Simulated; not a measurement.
# GaNi: magnetic states

The task, for GaNi: make a base run at the listed cell, then find which magnetic order is lowest, then follow the energy without spin against volume.

Computed with an electronic-structure code (DFT PBE, scalar-relativistic, plane waves, PAW, unless a step's input says otherwise).

## (1) Starting point

It takes space group Pm-3m (No. 221, cubic). Conventional cell: a = 2.886 Å, b = 2.886 Å, c = 2.886 Å, α = 90.00°, β = 90.00°, γ = 90.00°. Around Ga (site symmetry m-3m) lie 8 Ni at 2.50 Å. Ni (site symmetry m-3m) has 8 Ga at 2.50 Å as nearest neighbours.

Structure file:

```
Ga Ni
1.0
     2.88600    0.00000    0.00000
     0.00000    2.88600    0.00000
     0.00000    0.00000    2.88600
Ga Ni
1 1
Direct
  0.00000 0.00000 0.00000
  0.50000 0.50000 0.50000
```

The structure comes from the Crystallography Open Database; it is used as listed.

## (2) A first look at the start

The input, input.yaml:

```yaml
crystal:
  lattice:
    - [2.886, 0.0, 0.0]
    - [0.0, 2.886, 0.0]
    - [0.0, 0.0, 2.886]
  atoms:
    - { symbol: Ga, position: [0.0, 0.0, 0.0] }
    - { symbol: Ni, position: [0.5, 0.5, 0.5], spin: 2.0 }
basis:
  ecutwfc: 420
kpoints:
  mp_grid: { grid: [6, 6, 6] }
hamiltonian:
  xc: pbe
scf:
  occupations: { method: gaussian, width: 0.1 }
output:
  forces: true
  stress: true
  eigenvalues: true
  populations: true
magnetization:
  spin_polarized: true
```

The run is started by

```
$ dft run input.yaml --threads 1 --pin off --max-ram 2560MiB --backend cpu --events-out ev --progress --plain --runs-dir out
```

The log of the run, shortened:

```text
[...]
WARN: the starting moments were not kept: the SCF closed with an absolute magnetisation of 4.0e-6 μB, where they sum to 2 μB in size (1 site). That is at most 0.1 of that sum. Measured as dr2_m measures the in/out step, that magnetisation stands 1.0e-11 eV from none, at or under the [...]
SCF converged after 11 iterations
Magnetization: 0.0000 μB (15.5000 up, 15.5000 down)
Absolute magnetization: 0.0000 μB (∫|ρ↑−ρ↓|, with the PAW one-centre terms)
Spin contamination: 0.0000 ħ² per cell (⟨S²⟩ above its minimum at these occupations)
Per-site moments (μB) at R_I (Å): [(4.0901447125749484e-7, 1.0309815925702797), (2.2937750986204186e-6, 1.0309815925702797)]
Free energy (F): -9623.412371 eV
[...]
E sigma→0 (E₀):  -9623.408052 eV
Entropy (-TS):   -0.008639 eV (-4.319 meV/atom)
Fermi energy:    16.666413 eV
[...]
--- Forces (eV/Å), atoms counted from 1 ---
  atom   1  Ga    -0.00000000     0.00000000     0.00000000
  atom   2  Ni     0.00000000     0.00000000     0.00000000
[...]
--- Stress (GPa, compression-positive) ---
        5.853826       0.000000       0.000000
        0.000000       5.853826       0.000000
        0.000000       0.000000       5.853826
  P = ⅓ Tr σ = 5.8538 GPa (58.538 kbar)
--- Band table (eV; the first three rows and the last of 40) ---
  k-point 0 ↑: bands = ["-86.5301", "-46.9426", "-46.9426", "-46.9426", "1.4574", "1.4574", "1.7959", "1.7959", "1.7959", "4.4961", "13.7868", "13.7868", "15.2886", "15.2886", "15.2886", "21.6517", "21.6517", "21.6517", "27.2303", "27.2303", "28.3629"]
[...]
--- Löwdin populations: 2 sites ---
  site symbol       q [e]    m [muB]
     0     Ga     13.4730     0.0000
     1     Ni     17.3962     0.0000
  spilling = 0.004219 (of n_electrons = 31.000000)
```

Wall time 3.6 s (1 thread of Intel Xeon Platinum 8375C at 2.90GHz (Ice Lake), shared host); peak memory 0.35 GiB.

Site by site:

```csv
atom,Löwdin electrons
Ga1,13.47
Ni2,17.40
```

The probe gives pressure 5.9 GPa, largest force 0.00 eV/Å, gap on this mesh none (metal). The gap decides the next run's mesh: 14×14×14 points.

## (3) The base run

The input, input.yaml:

```yaml
crystal:
  lattice:
    - [2.886, 0.0, 0.0]
    - [0.0, 2.886, 0.0]
    - [0.0, 0.0, 2.886]
  atoms:
    - { symbol: Ga, position: [0.0, 0.0, 0.0] }
    - { symbol: Ni, position: [0.5, 0.5, 0.5] }
basis:
  ecutwfc: 420
kpoints:
  mp_grid: { grid: [14, 14, 14] }
hamiltonian:
  xc: pbe
scf:
  occupations: { method: gaussian, width: 0.1 }
output:
  forces: true
  stress: true
  eigenvalues: true
  populations: true
```

The run is started by

```
$ dft run input.yaml --threads 1 --pin off --max-ram 2560MiB --backend cpu --events-out ev --progress --plain --runs-dir out
```

The log of the run, shortened:

```text
Warning: RAYON_NUM_THREADS=1 ignored (pool sized by the plan → 1); use --threads N
[...]
Pseudopotentials: kind: paw
Pseudopotential: Ga, paw, valence charge 13, recommended cutoff 420 eV (normal), Ga.paw
Pseudopotential: Ni, paw, valence charge 18, recommended cutoff 420 eV (normal), Ni.paw
Functional definition: PBE
[...]
Crystal: 2 atoms, lattice volume = 24.037 Å³
Basis set: ecut = 420 eV, 461 PW (Γ), exchange–correlation on 40×40×40 points (8 copies of the dense FFT grid, shifted against one another)
Bands: 20, of which v1, the nominal top of the filled ones, is band 16 counted from 1 (15 counted from 0)
Symmetry: 48 space group operations
Space group: Pm-3m (ITA 221), of the structure as read, at distance tolerance 2.9e-5 Å
k-points: 120 of 2744
[...]
SCF iter   1: F=—  HF=-9623.435915 eV  |F-HF|=—  |Δ(HF+E_count)|=         —  Δρ=1.20e-3  dr2=7.84e-5  ethr=1.77e-3  ⟨swp⟩=5.1  Hψ=9909  notcnv=0
[...]
SCF converged after 6 iterations
Free energy (F): -9623.436107 eV
[...]
E sigma→0 (E₀):  -9623.433873 eV
Entropy (-TS):   -0.004467 eV (-2.233 meV/atom)
Fermi energy:    16.744141 eV
[...]
--- Forces (eV/Å), atoms counted from 1 ---
  atom   1  Ga    -0.00000000    -0.00000000    -0.00000000
  atom   2  Ni    -0.00000000     0.00000000    -0.00000000
[...]
--- Stress (GPa, compression-positive) ---
        5.486117      -0.000000       0.000000
       -0.000000       5.486117      -0.000000
        0.000000       0.000000       5.486117
  P = ⅓ Tr σ = 5.4861 GPa (54.861 kbar)
--- Band table (eV; the first three rows and the last of 120) ---
  k-point 0: bands = ["-86.4854", "-46.8990", "-46.8990", "-46.8990", "1.4372", "1.4372", "1.7754", "1.7754", "1.7754", "4.4933", "13.8187", "13.8187", "15.3255", "15.3255", "15.3255", "21.6489", "21.6489", "21.6489", "27.2355", "27.2355"]
[...]
--- Löwdin populations: 2 sites ---
  site symbol       q [e]
     0     Ga     13.4637
     1     Ni     17.4069
  spilling = 0.004174 (of n_electrons = 31.000000)
```

It took 4.3 s on 1 thread of Intel Xeon Platinum 8375C at 2.90GHz (Ice Lake), shared host; peak memory 0.4 GiB.

By site:

```
atom  Löwdin electrons
 Ga1             13.46
 Ni2             17.41
```

Read-out: -4811.7169 eV/atom at zero smearing, pressure 5.49 GPa and no gap on the mesh.

## (4) Magnetic start: large parallel starting moments

Changes to input.yaml since step 3:

```diff
@@ -7,3 +7,3 @@
     - { symbol: Ga, position: [0.0, 0.0, 0.0] }
-    - { symbol: Ni, position: [0.5, 0.5, 0.5] }
+    - { symbol: Ni, position: [0.5, 0.5, 0.5], spin: 3.5 }
 basis:
@@ -16,2 +16,3 @@
   occupations: { method: gaussian, width: 0.1 }
+  lower_state_search: "off"
 output:
@@ -21 +22,3 @@
   populations: true
+magnetization:
+  spin_polarized: true
```

The run is started by

```
$ dft run input.yaml --threads 1 --pin off --max-ram 2560MiB --backend cpu --events-out ev --progress --plain --runs-dir out
```

The log of the run, shortened:

```text
Warning: RAYON_NUM_THREADS=1 ignored (pool sized by the plan → 1); use --threads N
[...]
[... 4 set-up lines as earlier in the session ...]
[...]
Crystal: 2 atoms, lattice volume = 24.037 Å³
Basis set: ecut = 420 eV, 461 PW (Γ), exchange–correlation on 40×40×40 points (8 copies of the dense FFT grid, shifted against one another)
Bands: 22, of which v1, the nominal top of the filled ones, is band 16 counted from 1 (15 counted from 0)
[... 2 set-up lines as earlier in the session ...]
Magnetic group: BNS 221.92 (UNI 1594), of the structure as read, at distance tolerance 2.9e-5 Å
k-points: 120 of 2744
[...]
Starting moments: Σ|m| = 3.5 μB on 1 of 2 sites
[...]
WARN: the starting moments were not kept: the SCF closed with an absolute magnetisation of 1.2e-6 μB, where they sum to 3.5 μB in size (1 site). That is at most 0.1 of that sum. Measured as dr2_m measures the in/out step, that magnetisation stands 4.6e-13 eV from none, at or under the [...]
SCF converged after 17 iterations
Magnetization: 0.0000 μB (15.5000 up, 15.5000 down)
Absolute magnetization: 0.0000 μB (∫|ρ↑−ρ↓|, with the PAW one-centre terms)
Spin contamination: 0.0000 ħ² per cell (⟨S²⟩ above its minimum at these occupations)
Per-site moments (μB) at R_I (Å): [(2.7771562567180617e-7, 1.0309815925702797), (-3.9143137282429435e-7, 1.0309815925702797)]
Free energy (F): -9623.436107 eV
[...]
E sigma→0 (E₀):  -9623.433874 eV
Entropy (-TS):   -0.004467 eV (-2.233 meV/atom)
Fermi energy:    16.744095 eV
[...]
--- Forces (eV/Å), atoms counted from 1 ---
  atom   1  Ga    -0.00000000     0.00000000     0.00000000
  atom   2  Ni     0.00000000     0.00000000     0.00000000
[...]
--- Stress (GPa, compression-positive) ---
        5.486447       0.000000       0.000000
        0.000000       5.486447      -0.000000
        0.000000      -0.000000       5.486447
  P = ⅓ Tr σ = 5.4864 GPa (54.864 kbar)
--- Band table (eV; the first three rows and the last of 240) ---
[... band rows left out ...]
[...]
--- Löwdin populations: 2 sites ---
  site symbol       q [e]    m [muB]
     0     Ga     13.4637     0.0000
     1     Ni     17.4069    -0.0000
  spilling = 0.004173 (of n_electrons = 31.000000)
```

Run time: 13 s. Hardware: 1 thread of Intel Xeon Platinum 8375C at 2.90GHz (Ice Lake), shared host; peak memory 0.42 GiB.

This run gives -4811.7169 eV/atom at zero smearing, pressure 5.49 GPa and no gap on the mesh. The moments have vanished. The log warns that the starting moments were lost.

## (5) Magnetic start: antiferromagnetic, doubled cell, propagation vector (0, 0, 1/2)

The input, input.yaml:

```yaml
crystal:
  lattice:
    - [2.886, 0.0, 0.0]
    - [0.0, 2.886, 0.0]
    - [0.0, 0.0, 5.772]
  atoms:
    - { symbol: Ga, position: [0.0, 0.0, 0.0] }
    - { symbol: Ni, position: [0.5, 0.5, 0.25], spin: 2.0 }
    - { symbol: Ga, position: [0.0, 0.0, 0.5] }
    - { symbol: Ni, position: [0.5, 0.5, 0.75], spin: -2.0 }
basis:
  ecutwfc: 420
kpoints:
  mp_grid: { grid: [14, 14, 7] }
hamiltonian:
  xc: pbe
scf:
  occupations: { method: gaussian, width: 0.1 }
  lower_state_search: "off"
output:
  forces: true
  stress: true
  eigenvalues: true
  populations: true
magnetization:
  spin_polarized: true
```

The run is started by

```
$ dft run input.yaml --threads 1 --pin off --max-ram 2560MiB --backend cpu --events-out ev --progress --plain --runs-dir out
```

The log of the run, shortened:

```text
Warning: RAYON_NUM_THREADS=1 ignored (pool sized by the plan → 1); use --threads N
[...]
[... 4 set-up lines as earlier in the session ...]
[...]
Crystal: 4 atoms, lattice volume = 48.075 Å³
Basis set: ecut = 420 eV, 943 PW (Γ), exchange–correlation on 40×40×80 points (8 copies of the dense FFT grid, shifted against one another)
Bands: 40, of which v1, the nominal top of the filled ones, is band 31 counted from 1 (30 counted from 0)
Symmetry: 16 space group operations
Space group: P4/mmm (ITA 123), of the structure as read, at distance tolerance 3.6e-5 Å
Magnetic group: BNS 123.348 (UNI 1008), of the structure as read, at distance tolerance 3.6e-5 Å
k-points: 144 of 1372
[...]
Starting moments: Σ|m| = 4 μB on 2 of 4 sites
Starting magnetic order: antiferromagnet; a translation exchanges its spin sublattices: spin-degenerate at every k-point
[...]
WARN: the starting moments were not kept: the SCF closed with an absolute magnetisation of 1.8e-6 μB, where they sum to 4 μB in size (2 sites). That is at most 0.1 of that sum. Measured as dr2_m measures the in/out step, that magnetisation stands 3.4e-12 eV from none, at or under the [...]
Per-site moments (μB) at R_I (Å): [(3.9682857123962923e-16, 1.0309815925702797), (8.087009764783523e-7, 1.0309815925702797), (-3.968285691922222e-16, 1.0309815925702797), (-8.087009764783523e-7, 1.0309815925702797)]
Free energy (F): -19246.872214 eV
[...]
E sigma→0 (E₀):  -19246.867747 eV
Entropy (-TS):   -0.008933 eV (-2.233 meV/atom)
Fermi energy:    16.744099 eV
[...]
--- Forces (eV/Å), atoms counted from 1 ---
  atom   1  Ga    -0.00000000     0.00000000    -0.00000000
  atom   2  Ni     0.00000000    -0.00000000     0.00000000
  atom   3  Ga     0.00000000     0.00000000     0.00000000
  atom   4  Ni    -0.00000000    -0.00000000     0.00000000
[...]
--- Stress (GPa, compression-positive) ---
        5.486419       0.000000       0.000000
        0.000000       5.486419       0.000000
        0.000000       0.000000       5.486424
  P = ⅓ Tr σ = 5.4864 GPa (54.864 kbar)
--- Band table (eV; the first three rows and the last of 288) ---
[...]
--- Löwdin populations: 4 sites ---
  site symbol       q [e]    m [muB]
     0     Ga     13.4637     0.0000
     1     Ni     17.4069     0.0000
     2     Ga     13.4637     0.0000
     3     Ni     17.4069    -0.0000
  spilling = 0.004173 (of n_electrons = 62.000000)
```

Run time: 23 s. Hardware: 1 thread of Intel Xeon Platinum 8375C at 2.90GHz (Ice Lake), shared host; peak memory 0.62 GiB.

Result: -4811.7169 eV/atom at zero smearing, pressure 5.49 GPa and no gap on the mesh. The moments have vanished. The log warns that the starting moments were lost.

[end of part 1 of 2]
